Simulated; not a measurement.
# TeH₂ with AsH₃: structure and interaction energy, part 3 of 4

Gaussian basis. Earlier steps stand in the parts before.

### 13 B97M-V/def2-TZVPPD

The inputs:

ab/in.yaml

```yaml
crystal:
  periodic: [false, false, false]
  atoms:
    - {symbol: Te, position_ang: [-0.485841, 0.503085, -2.216504]}
    - {symbol: H, position_ang: [0.154232, -1.019590, -2.140693]}
    - {symbol: H, position_ang: [-0.575706, 0.396542, -3.872822]}
    - {symbol: As, position_ang: [0.155614, -0.063723, 1.442523]}
    - {symbol: H, position_ang: [-0.205506, 1.238875, 2.136461]}
    - {symbol: H, position_ang: [-0.540515, -0.903619, 2.500924]}
    - {symbol: H, position_ang: [1.497820, -0.151569, 2.150111]}
basis:
  gaussian: {orbitals: "def2-TZVPPD.json"}
hamiltonian: {xc: {name: B97M-V}}
```

a/in.yaml

```yaml
crystal:
  periodic: [false, false, false]
  atoms:
    - {symbol: Te, position_ang: [-0.485841, 0.503085, -2.216504]}
    - {symbol: H, position_ang: [0.154232, -1.019590, -2.140693]}
    - {symbol: H, position_ang: [-0.575706, 0.396542, -3.872822]}
basis:
  gaussian:
    orbitals: "def2-TZVPPD.json"
    ghost_atoms:
      - {symbol: As, position_ang: [0.155614, -0.063723, 1.442523]}
      - {symbol: H, position_ang: [-0.205506, 1.238875, 2.136461]}
      - {symbol: H, position_ang: [-0.540515, -0.903619, 2.500924]}
      - {symbol: H, position_ang: [1.497820, -0.151569, 2.150111]}
hamiltonian: {xc: {name: B97M-V}}
```

b/in.yaml

```yaml
crystal:
  periodic: [false, false, false]
  atoms:
    - {symbol: As, position_ang: [0.155614, -0.063723, 1.442523]}
    - {symbol: H, position_ang: [-0.205506, 1.238875, 2.136461]}
    - {symbol: H, position_ang: [-0.540515, -0.903619, 2.500924]}
    - {symbol: H, position_ang: [1.497820, -0.151569, 2.150111]}
basis:
  gaussian:
    orbitals: "def2-TZVPPD.json"
    ghost_atoms:
      - {symbol: Te, position_ang: [-0.485841, 0.503085, -2.216504]}
      - {symbol: H, position_ang: [0.154232, -1.019590, -2.140693]}
      - {symbol: H, position_ang: [-0.575706, 0.396542, -3.872822]}
hamiltonian: {xc: {name: B97M-V}}
```

Each run has its own folder and the same command.

Command:

```sh
> dft run in.yaml --threads 4 --pin off --events-out ev --progress --plain --max-ram 9574MiB
```

Output in ab, shortened:

```text
Functional definition: B97M-V
  name "B97M-V"
  cite "Mardirossian & Head-Gordon, J. Chem. Phys. 142, 074111 (2015) doi:10.1063/1.4907719"
  cite "Becke, J. Chem. Phys. 107, 8554 (1997) doi:10.1063/1.475007"
  cite "Vydrov & Van Voorhis, J. Chem. Phys. 133, 244103 (2010) doi:10.1063/1.3521275"
  # Of w^i u^j: cxij and so on, Table III.
[...]
  gx(w, u) = cx00 + cx01*u + cx02*u^2 + (cx10 + cx11*u)*w
[...]
  gos(w, u) = cos00 + cos01*u + cos03*u^3 + cos10*w + cos32*w^3*u^2
[...]
      + integral(e_c_pw_mod_opposite_spin*gos(b97_w_opposite, b97_u_opposite)) + vv10(b, c)
1151 factors; their error is unknown
[...]
mean field -68204.13653176 eV, -2506.4557871181 hartree, gradient 1.5e-5 eV, S^2 0.000000; 0 other end points of the search recorded, 0 dependent functions left out
reference -68204.13661988 eV, -2506.4557903565 hartree; 31, 31 occupied and 167, 167 virtual orbitals, 1151 factors
Total energy: -68204.13661988 eV, -2506.4557903565 hartree
```

a printed, shortened:

```text
[... 5 set-up lines as earlier in the session ...]
  # Of w^i u^j: cxij and so on, Table III.
[...]
  gx(w, u) = cx00 + cx01*u + cx02*u^2 + (cx10 + cx11*u)*w
[...]
  gos(w, u) = cos00 + cos01*u + cos03*u^3 + cos10*w + cos32*w^3*u^2
[...]
      + integral(e_c_pw_mod_opposite_spin*gos(b97_w_opposite, b97_u_opposite)) + vv10(b, c)
1122 factors; their error is unknown
[...]
mean field -7325.36301485 eV, -269.2021254865 hartree, gradient 1.4e-5 eV, S^2 0.000000; 0 other end points of the search recorded, 0 dependent functions left out
reference -7325.36308803 eV, -269.2021281757 hartree; 13, 13 occupied and 185, 185 virtual orbitals, 1122 factors
Total energy: -7325.36308803 eV, -269.2021281757 hartree
```

Log of b, shortened:

```text
[... 5 set-up lines as earlier in the session ...]
  # Of w^i u^j: cxij and so on, Table III.
[...]
  gx(w, u) = cx00 + cx01*u + cx02*u^2 + (cx10 + cx11*u)*w
[...]
  gos(w, u) = cos00 + cos01*u + cos03*u^3 + cos10*w + cos32*w^3*u^2
[...]
      + integral(e_c_pw_mod_opposite_spin*gos(b97_w_opposite, b97_u_opposite)) + vv10(b, c)
1018 factors; their error is unknown
[...]
mean field -60878.69396366 eV, -2237.2507381035 hartree, gradient 5.4e-5 eV, S^2 0.000000; 0 other end points of the search recorded, 0 dependent functions left out
reference -60878.69403120 eV, -2237.2507405857 hartree; 18, 18 occupied and 180, 180 virtual orbitals, 1018 factors
Total energy: -60878.69403120 eV, -2237.2507405857 hartree
```

They took 4 s (ab), 3 s (a), 2.7 s (b) on 4 threads of Intel Xeon Platinum 8488C, shared host.

E(ab) − E(a) − E(b) = -7.67 kJ/mol.

### 14 HSE06-D4/def2-TZVPPD

Each input of step 13 (ab, a, b) changes in the same lines:

```diff
-hamiltonian: {xc: {name: B97M-V}}
+hamiltonian: {xc: hse06, dispersion: d4}
```

The same command starts each run, in its folder.

Command:

```sh
> dft run in.yaml --threads 4 --pin off --events-out ev --progress --plain --max-ram 9574MiB
```

ab printed, shortened:

```text
Functional definition: HSE06
  name "HSE06"
  cite "Heyd, Scuseria & Ernzerhof, J. Chem. Phys. 118, 8207 (2003) doi:10.1063/1.1564060"
  cite "Krukau, Vydrov, Izmaylov & Scuseria, J. Chem. Phys. 125, 224106 (2006) doi:10.1063/1.2404663"
  cite "Heyd & Scuseria, J. Chem. Phys. 120, 7274 (2004) doi:10.1063/1.1668634"
  cite "Ernzerhof & Perdew, J. Chem. Phys. 109, 3313 (1998) doi:10.1063/1.476928"
[...]
1209 factors; their error is unknown
105 factors; integrals over basis functions are off by at most 3.6e-5 eV
[...]
mean field -68208.23185439 eV, -2506.6062874487 hartree, gradient 2.0e-5 eV, S^2 0.000000; 0 other end points of the search recorded, 0 dependent functions left out
reference -68208.23191032 eV, -2506.6062895043 hartree; 31, 31 occupied and 167, 167 virtual orbitals, 1209 factors
Total energy: -68208.32282739 eV, -2506.6096306450 hartree
```

a printed, shortened:

```text
[... 6 set-up lines as earlier in the session ...]
[...]
1150 factors; their error is unknown
96 factors; integrals over basis functions are off by at most 4.2e-5 eV
[...]
mean field -7325.77257381 eV, -269.2171765004 hartree, gradient 2.6e-5 eV, S^2 0.000000; 0 other end points of the search recorded, 0 dependent functions left out
reference -7325.77261806 eV, -269.2171781266 hartree; 13, 13 occupied and 185, 185 virtual orbitals, 1150 factors
Total energy: -7325.79080788 eV, -269.2178465901 hartree
```

Output in b, shortened:

```text
[... 6 set-up lines as earlier in the session ...]
[...]
1048 factors; their error is unknown
102 factors; integrals over basis functions are off by at most 1.3e-5 eV
[...]
mean field -60882.41144299 eV, -2237.3873529491 hartree, gradient 2.1e-5 eV, S^2 0.000000; 0 other end points of the search recorded, 0 dependent functions left out
reference -60882.41149028 eV, -2237.3873546872 hartree; 18, 18 occupied and 180, 180 virtual orbitals, 1048 factors
Total energy: -60882.43638469 eV, -2237.3882695400 hartree
```

They took 2.1 s (ab), 1.2 s (a), 1.1 s (b) on 4 threads of Intel Xeon Platinum 8488C, shared host.

E(ab) − E(a) − E(b) = -9.23 kJ/mol.

### 15 CCSD(T)/def2-TZVPPD

Each input of step 14 (ab, a, b) changes in the same lines:

```diff
-hamiltonian: {xc: hse06, dispersion: d4}
+correlation: {method: ccsd_t}
```

Each run has its own folder and the same command.

Command:

```sh
> dft run in.yaml --threads 4 --pin off --events-out ev --progress --plain --max-ram 9574MiB
```

Log of ab, shortened:

```text
Functional definition: HF
  name "HF"
  cite "Fock, Z. Phys. 61, 126 (1930) doi:10.1007/BF01340294"
[... 1 set-up line as earlier in the session ...]
[...]
1310 factors; integrals over basis functions are off by at most 1.1e-3 eV
[...]
mean field -68139.60745181 eV, -2504.0843871691 hartree, gradient 1.9e-6 eV, S^2 0.000000; 0 other end points of the search recorded, 0 dependent functions left out
13 core orbitals not correlated: weight in the atoms' cores, before any rotation towards them, 1.000 or more for the frozen orbitals, at most 0.000 for the correlated occupied ones
reference -68139.60745181 eV, -2504.0843871691 hartree; 18, 18 occupied and 167, 167 virtual orbitals, 1310 factors
second order -21.03711417 eV of doubles, -0.00000000 eV of singles
cycle   1  -20.53976614 eV  change    5.0e-1 eV  update   9.9e-2
[...]
cycle   9  -21.18505870 eV  change   -3.6e-5 eV  update   1.3e-5
perturbative correction -0.56157360 eV, -0.0206374492 hartree
Total energy: -68161.35408411 eV, -2504.8835611658 hartree
```

a printed, shortened:

```text
[... 4 set-up lines as earlier in the session ...]
[...]
1280 factors; integrals over basis functions are off by at most 1.1e-3 eV
[...]
mean field -7296.83527899 eV, -268.1537505302 hartree, gradient 2.5e-6 eV, S^2 0.000000; 0 other end points of the search recorded, 0 dependent functions left out
4 core orbitals not correlated: weight in the atoms' cores, before any rotation towards them, 1.000 or more for the frozen orbitals, at most 0.000 for the correlated occupied ones
reference -7296.83527899 eV, -268.1537505302 hartree; 9, 9 occupied and 185, 185 virtual orbitals, 1280 factors
second order -13.05903950 eV of doubles, -0.00000000 eV of singles
cycle   1  -12.42537648 eV  change    6.3e-1 eV  update   7.2e-2
[...]
cycle   9  -12.76214805 eV  change   -2.2e-5 eV  update   7.4e-6
perturbative correction -0.27913133 eV, -0.0102578872 hartree
Total energy: -7309.87655837 eV, -268.6330087077 hartree
```

Output in b, shortened:

```text
[... 4 set-up lines as earlier in the session ...]
[...]
1141 factors; integrals over basis functions are off by at most 9.3e-4 eV
[...]
mean field -60842.81165777 eV, -2235.9320876841 hartree, gradient 2.6e-6 eV, S^2 0.000000; 0 other end points of the search recorded, 0 dependent functions left out
9 core orbitals not correlated: weight in the atoms' cores, before any rotation towards them, 1.000 or more for the frozen orbitals, at most 0.000 for the correlated occupied ones
reference -60842.81165777 eV, -2235.9320876841 hartree; 9, 9 occupied and 180, 180 virtual orbitals, 1141 factors
second order -7.86763930 eV of doubles, -0.00000000 eV of singles
cycle   1  -8.03856288 eV  change   -1.7e-1 eV  update   6.8e-2
[...]
cycle   9  -8.34928891 eV  change   -8.4e-7 eV  update   7.9e-6
perturbative correction -0.26786301 eV, -0.0098437839 hartree
Total energy: -60851.42880968 eV, -2236.2487621759 hartree
```

Times: 49 s (ab), 16 s (a), 14 s (b) on 4 threads of Intel Xeon Platinum 8488C, shared host; peak memory 2.6 GiB.

E(ab) − E(a) − E(b) = -4.70 kJ/mol.

### 16 MP2/def2-QZVPPD

Changes to ab/in.yaml since step 15:

```diff
@@ -11,3 +11,3 @@
 basis:
-  gaussian: {orbitals: "def2-TZVPPD.json"}
-correlation: {method: ccsd_t}
+  gaussian: {orbitals: "def2-QZVPPD.json"}
+correlation: {method: mp2}
```

Changes to a/in.yaml since step 15:

```diff
@@ -8,3 +8,3 @@
   gaussian:
-    orbitals: "def2-TZVPPD.json"
+    orbitals: "def2-QZVPPD.json"
     ghost_atoms:
@@ -14,2 +14,2 @@
       - {symbol: H, position_ang: [1.497820, -0.151569, 2.150111]}
-correlation: {method: ccsd_t}
+correlation: {method: mp2}
```

Changes to b/in.yaml since step 15:

```diff
@@ -9,3 +9,3 @@
   gaussian:
-    orbitals: "def2-TZVPPD.json"
+    orbitals: "def2-QZVPPD.json"
     ghost_atoms:
@@ -14,2 +14,2 @@
       - {symbol: H, position_ang: [-0.575706, 0.396542, -3.872822]}
-correlation: {method: ccsd_t}
+correlation: {method: mp2}
```

The same command starts each run, in its folder.

Command:

```sh
> dft run in.yaml --threads 4 --pin off --events-out ev --progress --plain --max-ram 9574MiB
```

Log of ab, shortened:

```text
[... 4 set-up lines as earlier in the session ...]
[...]
2106 factors; integrals over basis functions are off by at most 1.2e-3 eV
[...]
mean field -68140.88655856 eV, -2504.1313934751 hartree, gradient 3.5e-6 eV, S^2 0.000000; 0 other end points of the search recorded, 0 dependent functions left out
13 core orbitals not correlated: weight in the atoms' cores, before any rotation towards them, 1.000 or more for the frozen orbitals, at most 0.000 for the correlated occupied ones
reference -68140.88655856 eV, -2504.1313934751 hartree; 18, 18 occupied and 320, 320 virtual orbitals, 2106 factors
second order -33.03012188 eV of doubles, -0.00000000 eV of singles
Total energy: -68173.91668044 eV, -2505.3452280657 hartree
```

Log of a, shortened:

```text
[... 4 set-up lines as earlier in the session ...]
[...]
2110 factors; integrals over basis functions are off by at most 1.2e-3 eV
[...]
mean field -7296.88532751 eV, -268.1555897794 hartree, gradient 1.9e-6 eV, S^2 0.000000; 0 other end points of the search recorded, 0 dependent functions left out
4 core orbitals not correlated: weight in the atoms' cores, before any rotation towards them, 1.000 or more for the frozen orbitals, at most 0.000 for the correlated occupied ones
reference -7296.88532751 eV, -268.1555897794 hartree; 9, 9 occupied and 338, 338 virtual orbitals, 2110 factors
second order -17.37318664 eV of doubles, -0.00000000 eV of singles
Total energy: -7314.25851415 eV, -268.7940426126 hartree
```

Log of b, shortened:

```text
[... 4 set-up lines as earlier in the session ...]
[...]
2088 factors; integrals over basis functions are off by at most 1.3e-3 eV
[...]
mean field -60844.04018215 eV, -2235.9772351223 hartree, gradient 2.1e-6 eV, S^2 0.000000; 0 other end points of the search recorded, 0 dependent functions left out
9 core orbitals not correlated: weight in the atoms' cores, before any rotation towards them, 1.000 or more for the frozen orbitals, at most 0.000 for the correlated occupied ones
reference -60844.04018215 eV, -2235.9772351223 hartree; 9, 9 occupied and 333, 333 virtual orbitals, 2088 factors
second order -15.53053280 eV of doubles, -0.00000000 eV of singles
Total energy: -60859.57071495 eV, -2236.5479716757 hartree
```

Wall times: 10 s (ab), 6 s (a), 6 s (b) on 4 threads of Intel Xeon Platinum 8488C, shared host; peak memory 1.3 GiB.

Interaction energy, ab − a − b: -8.44 kJ/mol.

### 17 SPW92/def2-SVP

Changes to ab/in.yaml since step 16:

```diff
@@ -11,3 +11,3 @@
 basis:
-  gaussian: {orbitals: "def2-QZVPPD.json"}
-correlation: {method: mp2}
+  gaussian: {orbitals: def2-SVP}
+hamiltonian: {xc: lda}
```

Changes to a/in.yaml since step 16:

```diff
@@ -8,3 +8,3 @@
   gaussian:
-    orbitals: "def2-QZVPPD.json"
+    orbitals: def2-SVP
     ghost_atoms:
@@ -14,2 +14,2 @@
       - {symbol: H, position_ang: [1.497820, -0.151569, 2.150111]}
-correlation: {method: mp2}
+hamiltonian: {xc: lda}
```

Changes to b/in.yaml since step 16:

```diff
@@ -9,3 +9,3 @@
   gaussian:
-    orbitals: "def2-QZVPPD.json"
+    orbitals: def2-SVP
     ghost_atoms:
@@ -14,2 +14,2 @@
       - {symbol: H, position_ang: [-0.575706, 0.396542, -3.872822]}
-correlation: {method: mp2}
+hamiltonian: {xc: lda}
```

One command serves all of them, each in its own folder.

Command:

```sh
> dft run in.yaml --threads 4 --pin off --events-out ev --progress --plain --max-ram 9574MiB
```

Log of ab, shortened:

```text
Functional definition: SPW92
  name "SPW92"
  cite "Dirac, Proc. Camb. Phil. Soc. 26, 376 (1930) doi:10.1017/S0305004100016108"
  cite "Slater, Phys. Rev. 81, 385 (1951) doi:10.1103/PhysRev.81.385"
  cite "Perdew & Wang, Phys. Rev. B 45, 13244 (1992) doi:10.1103/PhysRevB.45.13244"
[...]
973 factors; their error is unknown
[...]
mean field -68105.73028297 eV, -2502.8394241771 hartree, gradient 1.9e-5 eV, S^2 0.000000; 0 other end points of the search recorded, 0 dependent functions left out
reference -68105.73031411 eV, -2502.8394253216 hartree; 31, 31 occupied and 52, 52 virtual orbitals, 973 factors
Total energy: -68105.73031411 eV, -2502.8394253216 hartree
```

a printed, shortened:

```text
[... 5 set-up lines as earlier in the session ...]
[...]
840 factors; their error is unknown
[...]
mean field -7313.88221464 eV, -268.7802138607 hartree, gradient 4.7e-5 eV, S^2 0.000000; 0 other end points of the search recorded, 0 dependent functions left out
reference -7313.88224093 eV, -268.7802148268 hartree; 13, 13 occupied and 70, 70 virtual orbitals, 840 factors
Total energy: -7313.88224093 eV, -268.7802148268 hartree
```

Output in b, shortened:

```text
[... 5 set-up lines as earlier in the session ...]
[...]
806 factors; their error is unknown
[...]
mean field -60791.70217520 eV, -2234.0538488429 hartree, gradient 1.1e-5 eV, S^2 0.000000; 0 other end points of the search recorded, 0 dependent functions left out
reference -60791.70220220 eV, -2234.0538498352 hartree; 18, 18 occupied and 65, 65 virtual orbitals, 806 factors
Total energy: -60791.70220220 eV, -2234.0538498352 hartree
```

Wall times: 0.3 s (ab), 0.25 s (a), 0.25 s (b) on 4 threads of Intel Xeon Platinum 8488C, shared host.

Interaction energy, ab − a − b: -14.07 kJ/mol.

### 18 PBE-D4/def2-SVP

The same edit goes into each in.yaml of step 17 (ab, a, b):

```diff
-hamiltonian: {xc: lda}
+hamiltonian: {xc: pbe, dispersion: d4}
```

The same command starts each run, in its folder.

Command:

```sh
> dft run in.yaml --threads 4 --pin off --events-out ev --progress --plain --max-ram 9574MiB
```

Log of ab, shortened:

```text
[... 4 set-up lines as earlier in the session ...]
[...]
973 factors; their error is unknown
[...]
mean field -68197.83894619 eV, -2506.2243551171 hartree, gradient 3.0e-5 eV, S^2 0.000000; 0 other end points of the search recorded, 0 dependent functions left out
reference -68197.83897909 eV, -2506.2243563260 hartree; 31, 31 occupied and 52, 52 virtual orbitals, 973 factors
Total energy: -68197.94967534 eV, -2506.2284243381 hartree
```

Log of a, shortened:

```text
[... 4 set-up lines as earlier in the session ...]
[...]
840 factors; their error is unknown
[...]
mean field -7324.88454112 eV, -269.1845419012 hartree, gradient 1.3e-5 eV, S^2 0.000000; 0 other end points of the search recorded, 0 dependent functions left out
reference -7324.88456905 eV, -269.1845429273 hartree; 13, 13 occupied and 70, 70 virtual orbitals, 840 factors
Total energy: -7324.90850742 eV, -269.1854226464 hartree
```

b printed, shortened:

```text
[... 4 set-up lines as earlier in the session ...]
[...]
806 factors; their error is unknown
[...]
mean field -60872.89865618 eV, -2237.0377644820 hartree, gradient 6.1e-5 eV, S^2 0.000000; 0 other end points of the search recorded, 0 dependent functions left out
reference -60872.89868474 eV, -2237.0377655316 hartree; 18, 18 occupied and 65, 65 virtual orbitals, 806 factors
Total energy: -60872.93188693 eV, -2237.0389856896 hartree
```

Times: 0.45 s (ab), 0.4 s (a), 0.35 s (b) on 4 threads of Intel Xeon Platinum 8488C, shared host.

E(ab) − E(a) − E(b) = -10.54 kJ/mol.

### 19 PBE0-D4/def2-SVP

The same edit goes into each in.yaml of step 18 (ab, a, b):

```diff
-hamiltonian: {xc: pbe, dispersion: d4}
+hamiltonian: {xc: pbe0, dispersion: d4}
```

Each run has its own folder and the same command.

Command:

```sh
> dft run in.yaml --threads 4 --pin off --events-out ev --progress --plain --max-ram 9574MiB
```

Log of ab, shortened:

```text
[... 5 set-up lines as earlier in the session ...]
[...]
904 factors; integrals over basis functions are off by at most 1.0e-3 eV
[...]
mean field -68200.31471776 eV, -2506.3153380439 hartree, gradient 7.0e-5 eV, S^2 0.000000; 0 other end points of the search recorded, 0 dependent functions left out
reference -68200.31474242 eV, -2506.3153389501 hartree; 31, 31 occupied and 52, 52 virtual orbitals, 904 factors
Total energy: -68200.41038209 eV, -2506.3188536432 hartree
```

a printed, shortened:

```text
[... 5 set-up lines as earlier in the session ...]
[...]
877 factors; their error is unknown
[...]
mean field -7325.46372363 eV, -269.2058264659 hartree, gradient 9.8e-6 eV, S^2 0.000000; 0 other end points of the search recorded, 0 dependent functions left out
reference -7325.46374438 eV, -269.2058272282 hartree; 13, 13 occupied and 70, 70 virtual orbitals, 877 factors
Total energy: -7325.48335766 eV, -269.2065480032 hartree
```

Log of b, shortened:

```text
[... 5 set-up lines as earlier in the session ...]
[...]
856 factors; their error is unknown
[...]
mean field -60874.79773008 eV, -2237.1075541605 hartree, gradient 7.9e-5 eV, S^2 0.000000; 0 other end points of the search recorded, 0 dependent functions left out
reference -60874.79775147 eV, -2237.1075549466 hartree; 18, 18 occupied and 65, 65 virtual orbitals, 856 factors
Total energy: -60874.82481904 eV, -2237.1085496613 hartree
```

Wall times: 1 s (ab), 0.4 s (a), 0.4 s (b) on 4 threads of Intel Xeon Platinum 8488C, shared host.

Interaction energy, ab − a − b: -9.86 kJ/mol.

### 20 wB97M-V/def2-SVP

The same edit goes into each in.yaml of step 19 (ab, a, b):

```diff
-hamiltonian: {xc: pbe0, dispersion: d4}
+hamiltonian: {xc: {name: wB97M-V}}
```

Each run has its own folder and the same command.

Command:

```sh
> dft run in.yaml --threads 4 --pin off --events-out ev --progress --plain --max-ram 9574MiB
```

Log of ab, shortened:

```text
[... 5 set-up lines as earlier in the session ...]
  # Of w^i u^j: cxij and so on, Table III.
[...]
  gx(w, u) = 1 - cx + cx01*u + cx10*w
[...]
904 factors; integrals over basis functions are off by at most 1.0e-3 eV
253 factors; integrals over basis functions are off by at most 6.4e-6 eV
[...]
mean field -68202.71116546 eV, -2506.4034058725 hartree, gradient 4.5e-5 eV, S^2 0.000000; 0 other end points of the search recorded, 0 dependent functions left out
reference -68202.71120708 eV, -2506.4034074023 hartree; 31, 31 occupied and 52, 52 virtual orbitals, 904 factors
Total energy: -68202.71120708 eV, -2506.4034074023 hartree
```

Log of a, shortened:

```text
[... 5 set-up lines as earlier in the session ...]
  # Of w^i u^j: cxij and so on, Table III.
[...]
  gx(w, u) = 1 - cx + cx01*u + cx10*w
[...]
      + integral(e_c_pw_mod_opposite_spin*gos(b97_w_opposite, b97_u_opposite)) + vv10(b, c)
859 factors; their error is unknown
213 factors; integrals over basis functions are off by at most 2.1e-5 eV
[...]
mean field -7324.14927321 eV, -269.1575213037 hartree, gradient 4.2e-5 eV, S^2 0.000000; 0 other end points of the search recorded, 0 dependent functions left out
reference -7324.14930624 eV, -269.1575225175 hartree; 13, 13 occupied and 70, 70 virtual orbitals, 859 factors
Total energy: -7324.14930624 eV, -269.1575225175 hartree
```

b printed, shortened:

```text
[... 5 set-up lines as earlier in the session ...]
  # Of w^i u^j: cxij and so on, Table III.
[...]
  gx(w, u) = 1 - cx + cx01*u + cx10*w
[...]
      + integral(e_c_pw_mod_opposite_spin*gos(b97_w_opposite, b97_u_opposite)) + vv10(b, c)
842 factors; their error is unknown
216 factors; integrals over basis functions are off by at most 3.4e-5 eV
[...]
mean field -60878.48137345 eV, -2237.2429255574 hartree, gradient 1.1e-5 eV, S^2 0.000000; 0 other end points of the search recorded, 0 dependent functions left out
reference -60878.48140934 eV, -2237.2429268764 hartree; 18, 18 occupied and 65, 65 virtual orbitals, 842 factors
Total energy: -60878.48140934 eV, -2237.2429268764 hartree
```

Wall times: 2.5 s (ab), 1.3 s (a), 1.3 s (b) on 4 threads of Intel Xeon Platinum 8488C, shared host.

E(ab) − E(a) − E(b) = -7.77 kJ/mol.

[end of part 3 of 4]
